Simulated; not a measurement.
# C (Diamond): a point defect seen from the nuclei (Al on a C site), part 4 of 4

How do the nuclei near a point defect see it? The defect is Al on a C site in C (Diamond) (cell charge -1), first unrelaxed. The cell is a supercell built from a COD entry. Planned: a single point, then a relaxation, then r2SCAN, then a check of grid.

DFT, PBE, plane-wave PAW, default files, scalar-relativistic, as far as a step names no other. The steps go on from the part before.

## 5. Trying other settings (kpoints.mp_grid.grid = [2, 2, 2])

Contents of input.yaml:

```yaml
crystal:
  lattice:
    - [0.0, 5.35011, 5.35011]
    - [5.35011, 0.0, 5.35011]
    - [5.35011, 5.35011, 0.0]
  atoms:
    - { symbol: Al, position: [0.0, 0.0, 0.0] }
    - { symbol: C, position: [0.0, 0.0, 0.3333333333] }
    - { symbol: C, position: [0.0, 0.0, 0.6666666667] }
    - { symbol: C, position: [0.0, 0.3333333333, 0.0] }
    - { symbol: C, position: [0.0, 0.3333333333, 0.3333333333] }
    - { symbol: C, position: [0.0, 0.3333333333, 0.6666666667] }
    - { symbol: C, position: [0.0, 0.6666666667, 0.0] }
    - { symbol: C, position: [0.0, 0.6666666667, 0.3333333333] }
    - { symbol: C, position: [0.0, 0.6666666667, 0.6666666667] }
    - { symbol: C, position: [0.3333333333, 0.0, 0.0] }
    - { symbol: C, position: [0.3333333333, 0.0, 0.3333333333] }
    - { symbol: C, position: [0.3333333333, 0.0, 0.6666666667] }
    - { symbol: C, position: [0.3333333333, 0.3333333333, 0.0] }
    - { symbol: C, position: [0.3333333333, 0.3333333333, 0.3333333333] }
    - { symbol: C, position: [0.3333333333, 0.3333333333, 0.6666666667] }
    - { symbol: C, position: [0.3333333333, 0.6666666667, 0.0] }
    - { symbol: C, position: [0.3333333333, 0.6666666667, 0.3333333333] }
    - { symbol: C, position: [0.3333333333, 0.6666666667, 0.6666666667] }
    - { symbol: C, position: [0.6666666667, 0.0, 0.0] }
    - { symbol: C, position: [0.6666666667, 0.0, 0.3333333333] }
    - { symbol: C, position: [0.6666666667, 0.0, 0.6666666667] }
    - { symbol: C, position: [0.6666666667, 0.3333333333, 0.0] }
    - { symbol: C, position: [0.6666666667, 0.3333333333, 0.3333333333] }
    - { symbol: C, position: [0.6666666667, 0.3333333333, 0.6666666667] }
    - { symbol: C, position: [0.6666666667, 0.6666666667, 0.0] }
    - { symbol: C, position: [0.6666666667, 0.6666666667, 0.3333333333] }
    - { symbol: C, position: [0.6666666667, 0.6666666667, 0.6666666667] }
    - { symbol: C, position: [0.0833333333, 0.0833333333, 0.0833333333] }
    - { symbol: C, position: [0.0833333333, 0.0833333333, 0.4166666667] }
    - { symbol: C, position: [0.0833333333, 0.0833333333, 0.75] }
    - { symbol: C, position: [0.0833333333, 0.4166666667, 0.0833333333] }
    - { symbol: C, position: [0.0833333333, 0.4166666667, 0.4166666667] }
    - { symbol: C, position: [0.0833333333, 0.4166666667, 0.75] }
    - { symbol: C, position: [0.0833333333, 0.75, 0.0833333333] }
    - { symbol: C, position: [0.0833333333, 0.75, 0.4166666667] }
    - { symbol: C, position: [0.0833333333, 0.75, 0.75] }
    - { symbol: C, position: [0.4166666667, 0.0833333333, 0.0833333333] }
    - { symbol: C, position: [0.4166666667, 0.0833333333, 0.4166666667] }
    - { symbol: C, position: [0.4166666667, 0.0833333333, 0.75] }
    - { symbol: C, position: [0.4166666667, 0.4166666667, 0.0833333333] }
    - { symbol: C, position: [0.4166666667, 0.4166666667, 0.4166666667] }
    - { symbol: C, position: [0.4166666667, 0.4166666667, 0.75] }
    - { symbol: C, position: [0.4166666667, 0.75, 0.0833333333] }
    - { symbol: C, position: [0.4166666667, 0.75, 0.4166666667] }
    - { symbol: C, position: [0.4166666667, 0.75, 0.75] }
    - { symbol: C, position: [0.75, 0.0833333333, 0.0833333333] }
    - { symbol: C, position: [0.75, 0.0833333333, 0.4166666667] }
    - { symbol: C, position: [0.75, 0.0833333333, 0.75] }
    - { symbol: C, position: [0.75, 0.4166666667, 0.0833333333] }
    - { symbol: C, position: [0.75, 0.4166666667, 0.4166666667] }
    - { symbol: C, position: [0.75, 0.4166666667, 0.75] }
    - { symbol: C, position: [0.75, 0.75, 0.0833333333] }
    - { symbol: C, position: [0.75, 0.75, 0.4166666667] }
    - { symbol: C, position: [0.75, 0.75, 0.75] }
total_charge: -1
kpoints:
  mp_grid: { grid: [2, 2, 2] }
scf:
  occupations: { method: fermi_dirac, width: 0.01 }
hamiltonian:
  xc: pbe
  pseudopotentials: { kind: paw }
output:
  forces: true
  stress: true
  populations: true
  efg: { quadrupole_moments_barn: { Al: 0.1466 }, contact_densities: true }
```

Launch:

```
dft run input.yaml --threads 1 --pin off --max-ram 3072MiB --backend cpu --events-out ev --progress --plain --runs-dir out
```

What it wrote:

```text
Warning: RAYON_NUM_THREADS=1 ignored (pool sized by the plan → 1); use --threads N
Engine: dft, aarch64-unknown-linux-gnu
Pseudopotentials: kind: paw
Pseudopotential: Al, paw, valence charge 3, recommended cutoff 420 eV (normal), Al.paw
Pseudopotential: C, paw, valence charge 4, recommended cutoff 420 eV (normal), C.paw
Functional definition: PBE
  parameter kappa = 0.804
  parameter beta = 0.06672455060314922
  exchange = pbe_x(kappa = kappa, mu = beta*pi^2/3)
  correlation = pbe_c(beta = beta)
Crystal: 54 atoms, lattice volume = 306.280 Å³
Basis set: ecut = 420 eV, 5961 PW (Γ), exchange–correlation on 108×108×108 points (8 copies of the dense FFT grid, shifted against one another)
Bands: 162, of which v1, the nominal top of the filled ones, is band 108 counted from 1 (107 counted from 0)
Symmetry: 24 space group operations
Space group: F-43m (ITA 216), of the structure as read, at distance tolerance 6.7e-5 Å
k-points: 3 of 8
Non-local potential: Al, projectors of the file, l = 0: 2, l = 1: 2, l = 2: 1
Non-local potential: C, projectors of the file, l = 0: 2, l = 1: 2, l = 2: 1
PAW form: soft (Blöchl's): semilocal exchange-correlation on the pseudo side does not see the compensation charge
PAW one-centre angular grid: Al, 110 points (default); XC on 64 Gauss nodes
PAW one-centre angular grid: C, 110 points (default); XC on 64 Gauss nodes
Initial density: superposition of atomic densities (neutral atoms scaled as one to the charged cell's electrons: chi_scale 0, normalization atom), corrected by the library's trained network
Initial wavefunctions: pseudopotential atomic-orbital guess
Functional: x = pbe(κ = 0.804, μ = 0.2195149727645171), c = pbe(β = 0.06672455060314922)
SCF iter   1: F=—  HF=-13801.669211 eV  |F-HF|=—  |Δ(HF+E_count)|=         —  Δρ=7.91e-3  dr2=2.06e-1  ethr=1.77e-3  ⟨swp⟩=6.0  Hψ=2157  notcnv=0  defer=53
preconditioner: auto → Resta (q_TF=auto, 2.574 Å⁻¹)  ε∞=4.4  [insulator: Δε(μ)=3.595 eV  Ē_g=16.909 eV  σ=0.010 eV  W_gap=1.00  n_scr=88 (ndim 8)  ℏωp=31.2 eV  f_vac=0.000  D(μ)=0.00/eV (n_scr^D=0)  ε∞_Penn≈4.4]
SCF iter   2: F=—  HF=-13801.609976 eV  |F-HF|=—  |Δ(HF+E_count)|=   5.92e-2  Δρ=4.01e-3  dr2=4.76e-2  ethr=9.55e-5  ⟨swp⟩=2.3  Hψ=652  notcnv=0  defer=146
SCF iter   3: F=—  HF=-13801.593404 eV  |F-HF|=—  |Δ(HF+E_count)|=   1.66e-2  Δρ=7.77e-4  dr2=1.83e-3  ethr=2.20e-5  ⟨swp⟩=3.0  Hψ=637  notcnv=0  defer=146
SCF iter   4: F=—  HF=-13801.592979 eV  |F-HF|=—  |Δ(HF+E_count)|=   4.26e-4  Δρ=2.39e-4  dr2=1.45e-4  ethr=8.47e-7  ⟨swp⟩=2.0  Hψ=640  notcnv=0  defer=146
SCF iter   5: F=—  HF=-13801.592995 eV  |F-HF|=—  |Δ(HF+E_count)|=   1.58e-5  Δρ=5.53e-5  dr2=6.27e-6  ethr=6.71e-8  ⟨swp⟩=2.0  Hψ=632  notcnv=0  defer=146
SCF iter   6: F=—  HF=-13801.592694 eV  |F-HF|=—  |Δ(HF+E_count)|=   3.01e-4  Δρ=1.55e-5  dr2=5.29e-7  ethr=2.90e-9  ⟨swp⟩=2.0  Hψ=712  notcnv=0  defer=146
SCF iter   7: F=-13801.592694 eV  HF=-13801.592694 eV  |F-HF|=5.40e-9  |Δ(HF+E_count)|=   8.02e-8  Δρ=3.66e-6  dr2=2.77e-8  ethr=4.63e-11  ⟨swp⟩=15.3  Hψ=2697  notcnv=0
WARN: output.efg: the gradients lack the answer of the cores, whose response has no value at site 1 (Al): the response of its frozen core to the field outside its sphere is undefined for the electron filling at this atom
SCF 1 converged in 7 iterations: F = -13801.592694 eV  dr2 = 2.77e-8
SCF converged after 7 iterations
Free energy (F): -13801.592694 eV
Harris-Foulkes:  -13801.592694 eV  (|F-HF|=5.40e-9)
Internal energy: -13801.592694 eV  (E = F + TS)
E sigma→0 (E₀):  -13801.592694 eV
Fermi energy:    15.787317 eV
--- Per-component energies (eV) ---
[... 15 lines left out ...]
--- Forces (eV/Å), atoms counted from 1 ---
  atom   1  Al     0.00000000    -0.00000000     0.00000000
  atom   2  C      0.08582885     0.08582885     0.63560274
  atom   3  C     -0.08582885    -0.08582885     0.63560274
  atom   4  C      0.08582885     0.63560274     0.08582885
  atom   5  C     -0.04964865     0.04964865     0.04964865
  atom   6  C     -0.63560274    -0.08582885     0.08582885
[... 48 lines left out ...]
  max |Σ_I F_I| component: 6.60e-15 eV/Å
--- Stress (GPa, compression-positive) ---
       19.807611       0.000000      -0.000000
        0.000000      19.807611       0.000000
       -0.000000       0.000000      19.807611
  P = ⅓ Tr σ = 19.8076 GPa (198.076 kbar)
--- PAW observables at the nuclei: V_zz in 10²¹ V/m², potentials from the cell's mean, atoms counted from 1 ---
  atom   1  Al V_zz =    -0.000000   η = 0.0000   by run symmetry: forbidden   C_q = -0.0000 MHz
            electrostatic potential = -1244.010754 V   contact ρ = 10089.921581 e/Å³
  atom   2  C  V_zz =    -0.368499   η = 0.3842   by run symmetry: allowed
            electrostatic potential = -419.465599 V   contact ρ = 866.314350 e/Å³
  atom   3  C  V_zz =    -0.368499   η = 0.3842   by run symmetry: allowed
            electrostatic potential = -419.465599 V   contact ρ = 866.314350 e/Å³
  atom   4  C  V_zz =    -0.368499   η = 0.3842   by run symmetry: allowed
            electrostatic potential = -419.465599 V   contact ρ = 866.314350 e/Å³
  atom   5  C  V_zz =    +0.157005   η = 0.0000   by run symmetry: allowed
            electrostatic potential = -419.344654 V   contact ρ = 866.311988 e/Å³
  atom   6  C  V_zz =    -0.368499   η = 0.3842   by run symmetry: allowed
            electrostatic potential = -419.465599 V   contact ρ = 866.314350 e/Å³
  atom   7  C  V_zz =    -0.368499   η = 0.3842   by run symmetry: allowed
            electrostatic potential = -419.465599 V   contact ρ = 866.314350 e/Å³
  atom   8  C  V_zz =    -0.368499   η = 0.3842   by run symmetry: allowed
            electrostatic potential = -419.465599 V   contact ρ = 866.314350 e/Å³
  atom   9  C  V_zz =    +0.116015   η = 0.0000   by run symmetry: allowed
            electrostatic potential = -419.287217 V   contact ρ = 866.315814 e/Å³
  atom  10  C  V_zz =    -0.368499   η = 0.3842   by run symmetry: allowed
            electrostatic potential = -419.465599 V   contact ρ = 866.314350 e/Å³
  atom  11  C  V_zz =    +0.157005   η = 0.0000   by run symmetry: allowed
            electrostatic potential = -419.344654 V   contact ρ = 866.311988 e/Å³
  atom  12  C  V_zz =    -0.368499   η = 0.3842   by run symmetry: allowed
            electrostatic potential = -419.465599 V   contact ρ = 866.314350 e/Å³
  atom  13  C  V_zz =    +0.157005   η = 0.0000   by run symmetry: allowed
            electrostatic potential = -419.344654 V   contact ρ = 866.311988 e/Å³
  atom  14  C  V_zz =    +0.157005   η = 0.0000   by run symmetry: allowed
            electrostatic potential = -419.344654 V   contact ρ = 866.311988 e/Å³
  atom  15  C  V_zz =    +0.062222   η = 0.8519   by run symmetry: allowed
            electrostatic potential = -419.211067 V   contact ρ = 866.312919 e/Å³
  atom  16  C  V_zz =    -0.368499   η = 0.3842   by run symmetry: allowed
            electrostatic potential = -419.465599 V   contact ρ = 866.314350 e/Å³
  atom  17  C  V_zz =    +0.062222   η = 0.8519   by run symmetry: allowed
            electrostatic potential = -419.211067 V   contact ρ = 866.312919 e/Å³
  atom  18  C  V_zz =    +0.062222   η = 0.8519   by run symmetry: allowed
            electrostatic potential = -419.211067 V   contact ρ = 866.312919 e/Å³
  atom  19  C  V_zz =    -0.368499   η = 0.3842   by run symmetry: allowed
            electrostatic potential = -419.465599 V   contact ρ = 866.314350 e/Å³
  atom  20  C  V_zz =    -0.368499   η = 0.3842   by run symmetry: allowed
            electrostatic potential = -419.465599 V   contact ρ = 866.314350 e/Å³
  atom  21  C  V_zz =    +0.116015   η = 0.0000   by run symmetry: allowed
            electrostatic potential = -419.287217 V   contact ρ = 866.315814 e/Å³
  atom  22  C  V_zz =    -0.368499   η = 0.3842   by run symmetry: allowed
            electrostatic potential = -419.465599 V   contact ρ = 866.314350 e/Å³
  atom  23  C  V_zz =    +0.062222   η = 0.8519   by run symmetry: allowed
            electrostatic potential = -419.211067 V   contact ρ = 866.312919 e/Å³
  atom  24  C  V_zz =    +0.062222   η = 0.8519   by run symmetry: allowed
            electrostatic potential = -419.211067 V   contact ρ = 866.312919 e/Å³
  atom  25  C  V_zz =    +0.116015   η = 0.0000   by run symmetry: allowed
            electrostatic potential = -419.287217 V   contact ρ = 866.315814 e/Å³
  atom  26  C  V_zz =    +0.062222   η = 0.8519   by run symmetry: allowed
            electrostatic potential = -419.211067 V   contact ρ = 866.312919 e/Å³
  atom  27  C  V_zz =    +0.116015   η = 0.0000   by run symmetry: allowed
            electrostatic potential = -419.287217 V   contact ρ = 866.315814 e/Å³
  atom  28  C  V_zz =    -6.457606   η = 0.0000   by run symmetry: allowed
            electrostatic potential = -422.304403 V   contact ρ = 867.409641 e/Å³
  atom  29  C  V_zz =    +0.310806   η = 0.6349   by run symmetry: allowed
            electrostatic potential = -419.556357 V   contact ρ = 866.356783 e/Å³
  atom  30  C  V_zz =    -6.457606   η = 0.0000   by run symmetry: allowed
            electrostatic potential = -422.304403 V   contact ρ = 867.409641 e/Å³
  atom  31  C  V_zz =    +0.310806   η = 0.6349   by run symmetry: allowed
            electrostatic potential = -419.556357 V   contact ρ = 866.356783 e/Å³
  atom  32  C  V_zz =    +0.310806   η = 0.6349   by run symmetry: allowed
            electrostatic potential = -419.556357 V   contact ρ = 866.356783 e/Å³
  atom  33  C  V_zz =    +0.193283   η = 0.4395   by run symmetry: allowed
            electrostatic potential = -419.352733 V   contact ρ = 866.339979 e/Å³
  atom  34  C  V_zz =    -6.457606   η = 0.0000   by run symmetry: allowed
            electrostatic potential = -422.304403 V   contact ρ = 867.409641 e/Å³
  atom  35  C  V_zz =    +0.193283   η = 0.4395   by run symmetry: allowed
            electrostatic potential = -419.352733 V   contact ρ = 866.339979 e/Å³
  atom  36  C  V_zz =    +0.193283   η = 0.4395   by run symmetry: allowed
            electrostatic potential = -419.352733 V   contact ρ = 866.339979 e/Å³
  atom  37  C  V_zz =    +0.310806   η = 0.6349   by run symmetry: allowed
            electrostatic potential = -419.556357 V   contact ρ = 866.356783 e/Å³
  atom  38  C  V_zz =    +0.310806   η = 0.6349   by run symmetry: allowed
            electrostatic potential = -419.556357 V   contact ρ = 866.356783 e/Å³
  atom  39  C  V_zz =    +0.193283   η = 0.4395   by run symmetry: allowed
            electrostatic potential = -419.352733 V   contact ρ = 866.339979 e/Å³
  atom  40  C  V_zz =    +0.310806   η = 0.6349   by run symmetry: allowed
            electrostatic potential = -419.556357 V   contact ρ = 866.356783 e/Å³
  atom  41  C  V_zz =    -0.086304   η = 0.0000   by run symmetry: allowed
            electrostatic potential = -419.219439 V   contact ρ = 866.310656 e/Å³
  atom  42  C  V_zz =    -0.086304   η = 0.0000   by run symmetry: allowed
            electrostatic potential = -419.219439 V   contact ρ = 866.310656 e/Å³
  atom  43  C  V_zz =    +0.193283   η = 0.4395   by run symmetry: allowed
            electrostatic potential = -419.352733 V   contact ρ = 866.339979 e/Å³
  atom  44  C  V_zz =    -0.086304   η = 0.0000   by run symmetry: allowed
            electrostatic potential = -419.219439 V   contact ρ = 866.310656 e/Å³
  atom  45  C  V_zz =    +0.193283   η = 0.4395   by run symmetry: allowed
            electrostatic potential = -419.352733 V   contact ρ = 866.339979 e/Å³
  atom  46  C  V_zz =    -6.457606   η = 0.0000   by run symmetry: allowed
            electrostatic potential = -422.304403 V   contact ρ = 867.409641 e/Å³
  atom  47  C  V_zz =    +0.193283   η = 0.4395   by run symmetry: allowed
            electrostatic potential = -419.352733 V   contact ρ = 866.339979 e/Å³
  atom  48  C  V_zz =    +0.193283   η = 0.4395   by run symmetry: allowed
            electrostatic potential = -419.352733 V   contact ρ = 866.339979 e/Å³
  atom  49  C  V_zz =    +0.193283   η = 0.4395   by run symmetry: allowed
            electrostatic potential = -419.352733 V   contact ρ = 866.339979 e/Å³
  atom  50  C  V_zz =    -0.086304   η = 0.0000   by run symmetry: allowed
            electrostatic potential = -419.219439 V   contact ρ = 866.310656 e/Å³
  atom  51  C  V_zz =    +0.193283   η = 0.4395   by run symmetry: allowed
            electrostatic potential = -419.352733 V   contact ρ = 866.339979 e/Å³
  atom  52  C  V_zz =    +0.193283   η = 0.4395   by run symmetry: allowed
            electrostatic potential = -419.352733 V   contact ρ = 866.339979 e/Å³
  atom  53  C  V_zz =    +0.193283   η = 0.4395   by run symmetry: allowed
            electrostatic potential = -419.352733 V   contact ρ = 866.339979 e/Å³
  atom  54  C  V_zz =    +0.000000   η = 0.0000   by run symmetry: forbidden
            electrostatic potential = -419.209106 V   contact ρ = 866.318915 e/Å³
--- Band table (eV) ---
[... 3 lines left out ...]
--- Löwdin populations: 54 sites ---
  site symbol       q [e]
[... 54 lines left out ...]
  spilling = 0.003621 (of n_electrons = 216.000000)
```

Run time: 16 s. Hardware: 1 thread of Arm Neoverse V2, shared host; peak memory 0.71 GiB.

At the end: gap on the mesh 3.45 eV, largest force 15.692 eV/Å, pressure 19.8 GPa.

Beside the values of step 2 (V_zz in 10²¹ V/m²):

| site | atoms | V_zz, PBE | V_zz, new settings | η, PBE | η, new settings |
| --- | --- | --- | --- | --- | --- |
| Al | 1 | 0.00 | 0.00 | – | – |
| C28 | 28, 30, 34, … | -6.44 | -6.46 | 0.00 | 0.00 |
| C2 | 2, 3, 4, … | -0.37 | -0.37 | 0.39 | 0.38 |
| C33 | 33, 35, 36, … | 0.19 | 0.19 | 0.43 | 0.44 |
| C15 | 15, 17, 18, … | 0.062 | 0.062 | 0.86 | 0.85 |
| C29 | 29, 31, 32, … | 0.31 | 0.31 | 0.66 | 0.63 |
| C5 | 5, 11, 13, … | 0.16 | 0.16 | 0.00 | 0.00 |
| C9 | 9, 21, 25, … | 0.12 | 0.12 | 0.00 | 0.00 |
| C41 | 41, 42, 44, … | -0.086 | -0.086 | 0.00 | 0.00 |
| C54 | 54 | 0.00 | 0.00 | – | – |

The sizes of the gradients above 0.15 moved by 0.4 % in the median, 0.7 % at the site that moves most (small gradients counted from 0.15; C2, -0.366 to -0.368). The free energy moved by +4.7 meV/atom. These settings are under the usual standard, though here the error is small.

## 6. What came out

What follows sums up all 4 parts.

```
                                                                   quantity                                                                                                                                                            value
                                                             state (step 3)                                                                                             gap on the mesh 3.05 eV, largest force 0.031 eV/Å, pressure 14.9 GPa
                                           V_zz by site, step 3 (10²¹ V/m²)                                                                             Al 0.00, C28 -5.97, C2 -0.84, C33 -0.11, C15 -0.067, C29 -0.75, C5 0.073, C9 0.10, …
                                       step 3 (ions relaxed) against step 2  53 % in the median, over a factor of two at the site that moves most (small gradients counted from 0.15; C29, 0.31 to -0.75), with a change of sign at C33, C29
                                             step 4 (r2SCAN) against step 3                                                    1.9 % in the median, 5 % at the site that moves most (small gradients counted from 0.15; C28, -5.97 to -6.28)
step 5 (kpoints.mp_grid.grid = [2, 2, 2]) against step 2, before relaxation                                0.4 % in the median, 0.7 % at the site that moves most (small gradients counted from 0.15; C2, -0.366 to -0.368); coarse settings
```

**Reading.** Site C28 (3 C at 1.49 Å, 1 Al at 1.76 Å) carries the largest gradient. The runs allow no spin. The relaxation kept the symmetry F-43m, so a distorted place of lower energy may have been missed. Relaxing moved atoms by up to 0.21 Å and single gradients by over a factor of two in size at the worst site (53 % in the median) (gradients over 0.15 counted), so at some sites the starting positions were a poor guide. Going from PBE relaxed to r2SCAN moves the gradients by up to 5 % at the worst site (1.9 % in the median). The defect repeats with the cell of 54 atoms, so it feels its images: sites between two images don't show the values beside a lone defect, and zeros or small values of η there can come from the images' arrangement. The relaxation keeps the site symmetry -43m of the start, so the impurity can't leave its site; a start off the site could end lower. A uniform background compensates the cell's charge. The cell keeps the host's lattice, where the PBE pressure is 15 GPa (in a charged cell this depends on the convention for the mean potential).

These are semilocal Kohn-Sham gaps, which aren't the measured quantity. Such gaps usually fall short of the measured ones.
